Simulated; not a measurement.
# Si3C: a trial structure relaxed, part 2 of 3

Aim: relax a trial structure of Si3C and see where it ends.

DFT PBE, scalar-relativistic, plane waves, PAW. The steps go on from the part before.

### Step 5. Spin check on a coarse mesh

The input, input.yaml:

```yaml
crystal:
  lattice:
    - [2.799871485, 0.0, 0.0]
    - [-1.3999357425, 2.4247598334, 0.0]
    - [0.0, 0.0, 7.6481147722]
  atoms:
    - { symbol: Si, position: [0.3333333333, 0.6666666667, 0.5] }
    - { symbol: Si, position: [0.6666666667, 0.3333333333, 0.1582228364] }
    - { symbol: Si, position: [0.6666666667, 0.3333333333, 0.8417771636] }
    - { symbol: C, position: [0.3333333333, 0.6666666667, 0.0], spin: 1.0 }
basis:
  ecutwfc: 420
kpoints:
  mp_grid: { grid: [6, 6, 2] }
hamiltonian:
  xc: pbe
scf:
  occupations: { method: gaussian, width: 0.1 }
  lower_state_search: "off"
output:
  forces: true
  stress: true
  eigenvalues: true
  populations: true
magnetization:
  spin_polarized: true
```

Command:

```
> dft run input.yaml --threads 1 --pin off --max-ram 2560MiB --backend cpu --events-out ev --progress --plain --runs-dir out
```

The program printed (excerpt; [...] marks lines left out):

```text
[...]
SCF converged after 16 iterations
Magnetization: 0.0000 μB (8.0000 up, 8.0000 down)
Absolute magnetization: 0.0000 μB (∫|ρ↑−ρ↓|, with the PAW one-centre terms)
Spin contamination: 0.0000 ħ² per cell (⟨S²⟩ above its minimum at these occupations)
[...]
  P = ⅓ Tr σ = -0.0921 GPa (-0.921 kbar)
--- Band table (eV; the first three rows and the last of 28) ---
  k-point 0 ↑: bands = ["-7.0798", "-1.7095", "-1.5559", "5.0697", "5.3965", "9.6909", "9.6909", "13.9084", "16.6120", "17.7521", "17.7521", "17.7558", "19.1950"]
[...]
--- Löwdin populations: 4 sites ---
  site symbol       q [e]    m [muB]
     0     Si      3.9075     0.0000
     1     Si      3.4573    -0.0000
     2     Si      3.4573    -0.0000
     3      C      4.8963    -0.0000
  spilling = 0.017596 (of n_electrons = 16.000000)
```

Wall time 7.7 s (1 thread of Intel Xeon at 2.50GHz (Skylake/Cascade Lake), shared host); peak memory 0.32 GiB.

Site by site:

```csv
atom,Löwdin electrons
Si1,3.91
Si2,3.46
Si3,3.46
C4,4.90
```

The Löwdin counts miss 0.28 of the 16 electrons, which the atomic orbitals do not span, so they are no charges.

The same cell is solved with trial moments on C. The largest site moment that stays is 0.00 μB and the cell's total 0.00 μB. The workflow keeps spin only above 0.25 μB on a site, so the next run goes without spin.

### Step 6. Relaxation on the finer mesh

The end of the coarse run is made exact in the group found at a tolerance of 0.06 Å and reduced to its primitive cell.

The input, input.yaml:

```yaml
crystal:
  lattice:
    - [2.799871485, 0.0, 0.0]
    - [-1.3999357425, 2.4247598334, 0.0]
    - [0.0, 0.0, 7.6481147722]
  atoms:
    - { symbol: Si, position: [0.3333333333, 0.6666666667, 0.5] }
    - { symbol: Si, position: [0.6666666667, 0.3333333333, 0.1582228364] }
    - { symbol: Si, position: [0.6666666667, 0.3333333333, 0.8417771636] }
    - { symbol: C, position: [0.3333333333, 0.6666666667, 0.0] }
basis:
  ecutwfc: 420
kpoints:
  mp_grid: { grid: [18, 18, 6] }
hamiltonian:
  xc: pbe
scf:
  occupations: { method: gaussian, width: 0.1 }
output:
  forces: true
  stress: true
  eigenvalues: true
relax:
  adjacent_minimum: "off"
  f_tol: 0.01
  max_steps: 80
  cell: { stress_tol: 0.05 }
```

Command:

```
> dft run input.yaml --threads 1 --pin off --max-ram 2560MiB --backend cpu --events-out ev --progress --plain --runs-dir out
```

The program printed:

```text
Warning: RAYON_NUM_THREADS=1 ignored (pool sized by the plan → 1); use --threads N
[... 9 set-up lines as earlier in the session ...]
Crystal: 4 atoms, lattice volume = 51.923 Å³
Basis set: ecut = 420 eV, 1021 PW (Γ), exchange–correlation on 40×40×108 points (8 copies of the dense FFT grid, shifted against one another)
Bands: 12, of which v1, the nominal top of the filled ones, is band 8 counted from 1 (7 counted from 0)
[... 1 set-up line as earlier in the session ...]
Space group: P-6m2 (ITA 187), of the structure as read, at distance tolerance 3.7e-5 Å
k-points: 148 of 1944 (time reversal used)
[... 8 set-up lines as earlier in the session ...]
SCF iter   1: F=—  HF=-2155.365454 eV  |F-HF|=—  |Δ(HF+E_count)|=         —  Δρ=6.88e-3  dr2=1.13e-1  ethr=1.77e-3  ⟨swp⟩=5.5  Hψ=11917  notcnv=0
preconditioner: auto → none  [metal: Δε(μ)=0.017 eV  Ē_g=9.492 eV  σ=0.100 eV  W_gap=0.09  n_scr=4 (ndim 8)  ℏωp=20.6 eV  f_vac=0.000  D(μ)=1.46/eV (n_scr^D=4)  sad-step TF]
SCF iter   2: F=—  HF=-2155.360176 eV  |F-HF|=—  |Δ(HF+E_count)|=   5.28e-3  Δρ=4.96e-3  dr2=8.39e-2  ethr=7.07e-4  ⟨swp⟩=1.0  Hψ=2960  notcnv=0
SCF iter   3: F=—  HF=-2155.347397 eV  |F-HF|=—  |Δ(HF+E_count)|=   1.28e-2  Δρ=1.44e-3  dr2=2.82e-3  ethr=5.24e-4  ⟨swp⟩=2.0  Hψ=2642  notcnv=0
SCF iter   4: F=—  HF=-2155.346926 eV  |F-HF|=—  |Δ(HF+E_count)|=   4.70e-4  Δρ=5.56e-4  dr2=1.07e-4  ethr=1.77e-5  ⟨swp⟩=2.2  Hψ=3584  notcnv=0  defer=26
SCF iter   5: F=—  HF=-2155.346943 eV  |F-HF|=—  |Δ(HF+E_count)|=   1.68e-5  Δρ=1.01e-4  dr2=5.28e-6  ethr=6.68e-7  ⟨swp⟩=2.6  Hψ=2707  notcnv=0  defer=26
SCF iter   6: F=—  HF=-2155.346971 eV  |F-HF|=—  |Δ(HF+E_count)|=   2.75e-5  Δρ=2.31e-5  dr2=1.72e-7  ethr=3.30e-8  ⟨swp⟩=2.6  Hψ=2851  notcnv=0  defer=31
SCF iter   7: F=-2155.346971 eV  HF=-2155.346971 eV  |F-HF|=3.23e-9  |Δ(HF+E_count)|=   7.55e-8  Δρ=3.43e-6  dr2=2.18e-9  ethr=6.25e-10  ⟨swp⟩=6.0  Hψ=8181  notcnv=0
SCF 1 converged in 7 iterations: F = -2155.346971 eV  dr2 = 2.18e-9
relax step   1: F+E_penalty+E_count = -2155.34697087 eV  Δ(F+E_penalty+E_count) = +0.000e0 eV  max|allowed force component| = 1.997e-1 eV/Å  Δτ_max = 0.0000 Å  P = -0.597 GPa  Ω = 51.923 Å³  (7 SCF iters, dr2 threshold 1.00e-7 eV, accepted)
Crystal: 4 atoms, lattice volume = 49.893 Å³
Basis set: ecut = 420 eV, 997 PW (Γ), exchange–correlation on 40×40×108 points (8 copies of the dense FFT grid, shifted against one another)
[... 2 set-up lines as earlier in the session ...]
iter 1 solved again at ethr=1.32e-4 eV; its pass at ethr=3.10e-3 eV (dr2=2.11e-2 eV) is discarded
SCF iter   1: F=—  HF=-2155.444495 eV  |F-HF|=—  |Δ(HF+E_count)|=         —  Δρ=5.38e-3  dr2=2.02e-2  ethr=1.32e-4  ⟨swp⟩=1.0  Hψ=13656  notcnv=0
preconditioner: auto → none  [metal: Δε(μ)=0.010 eV  Ē_g=9.502 eV  σ=0.100 eV  W_gap=0.06  n_scr=4 (ndim 8)  ℏωp=21.0 eV  f_vac=0.000  D(μ)=1.22/eV (n_scr^D=4)]
SCF iter   2: F=—  HF=-2155.440820 eV  |F-HF|=—  |Δ(HF+E_count)|=   3.67e-3  Δρ=2.23e-3  dr2=2.03e-3  ethr=1.27e-4  ⟨swp⟩=1.2  Hψ=1840  notcnv=0
SCF iter   3: F=—  HF=-2155.440477 eV  |F-HF|=—  |Δ(HF+E_count)|=   3.43e-4  Δρ=3.99e-4  dr2=1.17e-4  ethr=1.27e-5  ⟨swp⟩=1.7  Hψ=2406  notcnv=0
SCF iter   4: F=—  HF=-2155.440482 eV  |F-HF|=—  |Δ(HF+E_count)|=   4.95e-6  Δρ=9.57e-5  dr2=2.79e-6  ethr=7.33e-7  ⟨swp⟩=2.1  Hψ=2276  notcnv=0
iter 5 did not close the SCF: its close was put off for the readings that it lacked (scf_convergence_deferred on its scf_iter line)
SCF iter   5: F=-2155.440482 eV  HF=-2155.440482 eV  |F-HF|=1.33e-7  |Δ(HF+E_count)|=   4.74e-7  Δρ=1.65e-5  dr2=1.77e-7  ethr=1.75e-8  ⟨swp⟩=2.4  Hψ=2902  notcnv=0
SCF iter   6: F=-2155.440482 eV  HF=-2155.440482 eV  |F-HF|=1.19e-10  |Δ(HF+E_count)|=   3.57e-8  Δρ=3.13e-6  dr2=2.13e-9  ethr=1.11e-9  ⟨swp⟩=2.5  Hψ=6959  notcnv=0
SCF 2 converged in 6 iterations: F = -2155.440482 eV  dr2 = 2.13e-9
relax step   2: F+E_penalty+E_count = -2155.44048236 eV  Δ(F+E_penalty+E_count) = -9.351e-2 eV  max|allowed force component| = 3.863e-1 eV/Å  Δτ_max = 0.0551 Å  P = +0.952 GPa  Ω = 49.893 Å³  energy of the carried Pulay correction = +1.476e-3 eV  (6 SCF iters, dr2 threshold 4.00e-7 eV, accepted)
Crystal: 4 atoms, lattice volume = 47.933 Å³
Basis set: ecut = 420 eV, 947 PW (Γ), exchange–correlation on 40×40×108 points (8 copies of the dense FFT grid, shifted against one another)
iter 1 solved again at ethr=3.23e-4 eV; its pass at ethr=3.10e-3 eV (dr2=5.17e-2 eV) is discarded
SCF iter   1: F=—  HF=-2155.501941 eV  |F-HF|=—  |Δ(HF+E_count)|=         —  Δρ=7.59e-3  dr2=5.00e-2  ethr=3.23e-4  ⟨swp⟩=1.0  Hψ=13605  notcnv=0
preconditioner: auto → none  [metal: Δε(μ)=0.013 eV  Ē_g=9.575 eV  σ=0.100 eV  W_gap=0.07  n_scr=4 (ndim 8)  ℏωp=21.5 eV  f_vac=0.000  D(μ)=1.80/eV (n_scr^D=10)]
SCF iter   2: F=—  HF=-2155.493477 eV  |F-HF|=—  |Δ(HF+E_count)|=   8.46e-3  Δρ=2.87e-3  dr2=3.12e-3  ethr=3.12e-4  ⟨swp⟩=1.5  Hψ=1923  notcnv=0
SCF iter   3: F=—  HF=-2155.492943 eV  |F-HF|=—  |Δ(HF+E_count)|=   5.33e-4  Δρ=6.88e-4  dr2=2.47e-4  ethr=1.95e-5  ⟨swp⟩=1.7  Hψ=2276  notcnv=0
SCF iter   4: F=—  HF=-2155.492934 eV  |F-HF|=—  |Δ(HF+E_count)|=   9.54e-6  Δρ=1.29e-4  dr2=5.30e-6  ethr=1.54e-6  ⟨swp⟩=1.8  Hψ=2054  notcnv=0
iter 5 did not close the SCF: its close was put off for the readings that it lacked (scf_convergence_deferred on its scf_iter line)
SCF iter   5: F=-2155.492935 eV  HF=-2155.492935 eV  |F-HF|=1.93e-7  |Δ(HF+E_count)|=   9.65e-7  Δρ=2.26e-5  dr2=2.86e-7  ethr=3.31e-8  ⟨swp⟩=2.6  Hψ=2898  notcnv=0
SCF iter   6: F=-2155.492935 eV  HF=-2155.492935 eV  |F-HF|=2.41e-10  |Δ(HF+E_count)|=   5.92e-8  Δρ=3.85e-6  dr2=3.76e-9  ethr=1.79e-9  ⟨swp⟩=2.8  Hψ=7346  notcnv=0
SCF 3 converged in 6 iterations: F = -2155.492935 eV  dr2 = 3.76e-9
relax step   3: F+E_penalty+E_count = -2155.49293482 eV  Δ(F+E_penalty+E_count) = -5.245e-2 eV  max|allowed force component| = 2.961e-1 eV/Å  Δτ_max = 0.0727 Å  P = +2.310 GPa  Ω = 47.933 Å³  energy of the carried Pulay correction = +2.957e-3 eV  (6 SCF iters, dr2 threshold 4.00e-7 eV, accepted)
[... 11 lines left out ...]
relax step   4: F+E_penalty+E_count = -2155.51687165 eV  Δ(F+E_penalty+E_count) = -2.394e-2 eV  max|allowed force component| = 6.189e-1 eV/Å  Δτ_max = 0.0646 Å  P = +2.288 GPa  Ω = 47.432 Å³  energy of the carried Pulay correction = +3.345e-3 eV  (6 SCF iters, dr2 threshold 4.00e-7 eV, accepted)
[... 12 lines left out ...]
relax step   5: F+E_penalty+E_count = -2155.52411305 eV  Δ(F+E_penalty+E_count) = -7.241e-3 eV  max|allowed force component| = 5.758e-1 eV/Å  Δτ_max = 0.0190 Å  P = -1.366 GPa  Ω = 48.228 Å³  energy of the carried Pulay correction = +2.730e-3 eV  (6 SCF iters, dr2 threshold 4.00e-7 eV, accepted)
[... 11 lines left out ...]
relax step   6: F+E_penalty+E_count = -2155.53596113 eV  Δ(F+E_penalty+E_count) = -1.185e-2 eV  max|allowed force component| = 7.825e-2 eV/Å  Δτ_max = 0.0235 Å  P = +0.102 GPa  Ω = 48.060 Å³  energy of the carried Pulay correction = +2.859e-3 eV  (6 SCF iters, dr2 threshold 4.00e-7 eV, accepted)
[... 13 lines left out ...]
relax step   7: F+E_penalty+E_count = -2155.53619529 eV  Δ(F+E_penalty+E_count) = -2.342e-4 eV  max|allowed force component| = 3.058e-3 eV/Å  Δτ_max = 0.0018 Å  P = +0.005 GPa  Ω = 48.050 Å³  energy of the carried Pulay correction = +2.867e-3 eV  (6 SCF iters, dr2 threshold 4.00e-7 eV, accepted)
[... 12 lines left out ...]
relax step   8: F+E_penalty+E_count = -2155.53650549 eV  Δ(F+E_penalty+E_count) = -3.102e-4 eV  max|allowed force component| = 2.149e-3 eV/Å  Δτ_max = 0.0000 Å  P = +0.000 GPa  Ω = 48.050 Å³  stress off target by 7.58e-2 GPa  SCF on the basis re-selected at this cell (its energy is not comparable with the rows above)  (6 SCF iters)
[... 13 lines left out ...]
relax step   9: F+E_penalty+E_count = -2155.53652192 eV  Δ(F+E_penalty+E_count) = -1.643e-5 eV  max|allowed force component| = 9.838e-4 eV/Å  Δτ_max = 0.0006 Å  P = +0.015 GPa  Ω = 48.042 Å³  energy of the carried Pulay correction = +6.618e-6 eV  (6 SCF iters, dr2 threshold 1.44e-8 eV, accepted)
iter 1 solved again at ethr=6.54e-8 eV; its pass at ethr=3.10e-3 eV (dr2=1.05e-5 eV) is discarded
SCF iter   1: F=—  HF=-2155.536506 eV  |F-HF|=—  |Δ(HF+E_count)|=         —  Δρ=2.59e-6  dr2=2.28e-9  ethr=6.54e-8  ⟨swp⟩=3.1  Hψ=16902  notcnv=0
eigensolver tolerance schedule: the retry pair's looser diagonalisation over-reported the residual by 4596.38 of it (diagonalisation noise at 0.11 of the residual, at the tolerance the schedule requests for it); recorded, not acted on — ethr = c·dr2/N_el stays at c = 1.0e-1
preconditioner: auto → none  [metal: Δε(μ)=0.006 eV  Ē_g=9.460 eV  σ=0.100 eV  W_gap=0.03  n_scr=4 (ndim 8)  ℏωp=21.4 eV  f_vac=0.000  D(μ)=1.55/eV (n_scr^D=4)]
SCF iter   2: F=—  HF=-2155.536510 eV  |F-HF|=—  |Δ(HF+E_count)|=   4.18e-6  Δρ=1.54e-6  dr2=1.61e-9  ethr=1.42e-11  ⟨swp⟩=3.4  Hψ=4034  notcnv=0
SCF iter   3: F=—  HF=-2155.536510 eV  |F-HF|=—  |Δ(HF+E_count)|=  1.66e-10  Δρ=1.06e-6  dr2=3.77e-10  ethr=1.01e-11  ⟨swp⟩=1.0  Hψ=1780  notcnv=0
iter 4 did not close the SCF: its close was put off for the readings that it lacked (scf_convergence_deferred on its scf_iter line)
SCF iter   4: F=-2155.536510 eV  HF=-2155.536510 eV  |F-HF|=4.55e-13  |Δ(HF+E_count)|=  9.05e-11  Δρ=2.66e-7  dr2=2.20e-11  ethr=2.36e-12  ⟨swp⟩=2.1  Hψ=2903  notcnv=0
iter 5 did not close the SCF: its close was put off for the readings that it lacked (scf_convergence_deferred on its scf_iter line)
SCF iter   5: F=-2155.536510 eV  HF=-2155.536510 eV  |F-HF|=4.55e-13  |Δ(HF+E_count)|=  1.14e-11  Δρ=3.35e-8  dr2=7.00e-13  ethr=1.00e-12  ⟨swp⟩=1.0  Hψ=1776  notcnv=0
SCF iter   6: F=-2155.536510 eV  HF=-2155.536510 eV  |F-HF|=0.00e0  |Δ(HF+E_count)|=  4.55e-13  Δρ=2.34e-8  dr2=3.25e-13  ethr=1.00e-12  ⟨swp⟩=2.3  Hψ=5141  notcnv=0
SCF 10 converged in 6 iterations: F = -2155.536510 eV  dr2 = 3.25e-13
relax step  10: F+E_penalty+E_count = -2155.53651007 eV  Δ(F+E_penalty+E_count) = +1.185e-5 eV  max|allowed force component| = 9.954e-4 eV/Å  Δτ_max = 0.0000 Å  P = +0.014 GPa  Ω = 48.042 Å³  stress off target by 2.81e-2 GPa  SCF on the basis re-selected at this cell (its energy is not comparable with the rows above)  (6 SCF iters)
basis re-selected at this cell: Δ(F+E_penalty+E_count) = +1.185e-5 eV, ΔP = -0.000 GPa vs the last step (what re-selecting the basis moved, of the pressure what is left beyond the Pulay correction that the steps carried, after the strain that the cell walked since its last selection, with what the two solves' SCF thresholds leave and, on support functions, any second-order correction that the steps lacked; it is no measure of the basis error at this ecutwfc). This SCF's stress stands 2.81e-2 GPa from its target on what of the cell is left free (relax.cell.stress_tol is 5.00e-2 GPa) and its largest allowed force component is 9.95e-4 eV/Å (relax.f_tol is 1.00e-2 eV/Å): within both
SCF converged after 6 iterations
Free energy (F): -2155.536510 eV
Harris-Foulkes:  -2155.536510 eV  (|F-HF|=0.00e0)
Internal energy: -2155.528753 eV  (E = F + TS)
E sigma→0 (E₀):  -2155.532631 eV
Entropy (-TS):   -0.007758 eV (-1.939 meV/atom)
Fermi energy:    11.299227 eV
--- Per-component energies (eV) ---
  E_band       = 76.789933
  E_kinetic    = 215.649441
  E_local      = -147.025979  (includes V_loc(G=0)·N_el)
  E_nonlocal   = 101.764167
  E_hartree    = 61.590519
  E_xc         = -217.252227
  E_vxc        = -204.747537  (∫ρ·V_xc dr)
  E_paw        = -1635.458503  (= ΣΔE_a)
  E_vpaw       = -12.031228  (= ΣTr[D̂ρ^β])
  E_aug_tail   = 0.000026  (compensation charges beyond the density's cutoff)
  E_ewald      = -534.796196
  E_smearing   = -0.007758  (= −TS)
  E_closure    = 0.000000  (closes the sum)
  Σ components = -2155.536510   (vs F -2155.536510, Δ=0.00e0)
--- Forces (eV/Å), atoms counted from 1 ---
  atom   1  Si    -0.00000000     0.00000000    -0.00000000
  atom   2  Si     0.00000000    -0.00000000     0.00099538
  atom   3  Si     0.00000000    -0.00000000    -0.00099538
  atom   4  C     -0.00000000     0.00000000    -0.00000000
  max |Σ_I F_I| component: 2.22e-16 eV/Å
--- Stress (GPa, compression-positive) ---
        0.028103       0.000000       0.000000
        0.000000       0.028103       0.000000
        0.000000       0.000000      -0.013508
  P = ⅓ Tr σ = 0.0142 GPa (0.142 kbar)
--- Band table (eV; the first three rows and the last of 148) ---
  k-point 0: bands = ["-5.6342", "-0.8938", "-0.6397", "7.2591", "8.8308", "10.3671", "10.3671", "16.3390", "17.6277", "17.6277", "18.3756", "18.6102"]
  k-point 1: bands = ["-5.6138", "-1.5631", "0.2560", "6.0498", "10.1313", "10.3682", "10.3682", "16.3357", "17.6547", "17.6547", "17.8931", "18.3251"]
  k-point 2: bands = ["-5.5709", "-2.0717", "1.4554", "4.4216", "10.3705", "10.3705", "11.9655", "16.2318", "16.7468", "17.7053", "17.7053", "18.0420"]
  k-point 147: bands = ["-0.4935", "1.4413", "3.7857", "4.1480", "5.1428", "6.6449", "7.8636", "9.4488", "9.6151", "11.2978", "11.6189", "11.9921"]
--- Relaxed structure (8 steps of the walk, 8 accepted, 2 SCFs on fresh bases) ---
  F+E_penalty+E_count = -2155.53651007 eV   max|allowed force component| = 9.954e-4 eV/Å   (the final SCF, on the basis selected at the relaxed cell)
  cell:  # Å, volume = 48.0421 Å³
    - [2.8872474537537327, 0.0, 0.0]
    - [-1.4436237268768664, 2.500429641962669, 0.0]
    - [0.0, 0.0, 6.65462773455776]
  atoms:
    - { symbol: Si, position: [0.3333333333333333, 0.6666666666666667, 0.5000000000000001] }
    - { symbol: Si, position: [0.6666666666666667, 0.33333333333333337, 0.1831177543279715] }
    - { symbol: Si, position: [0.6666666666666667, 0.33333333333333337, 0.8168822456720287] }
    - { symbol: C, position: [0.3333333333333333, 0.6666666666666667, 0.0] }
```

It took 3.2 min on 1 thread of Intel Xeon at 2.50GHz (Skylake/Cascade Lake), shared host; peak memory 0.45 GiB.

Step by step:

```csv
step,energy from step 1 (eV/cell),largest force component (eV/Å),pressure (GPa),volume (Å³)
1,0.0000,0.1997,-0.60,51.92
2,-0.0935,0.3863,0.95,49.89
3,-0.1460,0.2961,2.31,47.93
4,-0.1699,0.6189,2.29,47.43
5,-0.1771,0.5758,-1.37,48.23
6,-0.1890,0.0783,0.10,48.06
7,-0.1892,0.0031,0.01,48.05
8,-0.1895,0.0021,0.00,48.05
9,-0.1896,0.0010,0.01,48.04
10,-0.1895,0.0010,0.01,48.04
```

Step 1 is the start. Steps 8, 10 each repeat the geometry before them on a plane-wave basis chosen anew, so the energy can jump there without any move.

|  | before | after | change |
| --- | --- | --- | --- |
| a (Å) | 2.800 | 2.887 | +3.1 % |
| b (Å) | 2.800 | 2.887 | +3.1 % |
| c (Å) | 7.648 | 6.655 | -13.0 % |
| volume (Å³/atom) | 12.98 | 12.01 | -7.5 % |
| shortest distance (Å) | 2.019 | 2.065 | +2.3 % |
| space group (0.01 Å) | P-6m2 | P-6m2 | same |

Forces and stress were held to the start's 12 operations: a distortion of lower symmetry was not tested.

(Part 2 of 3 ends here.)
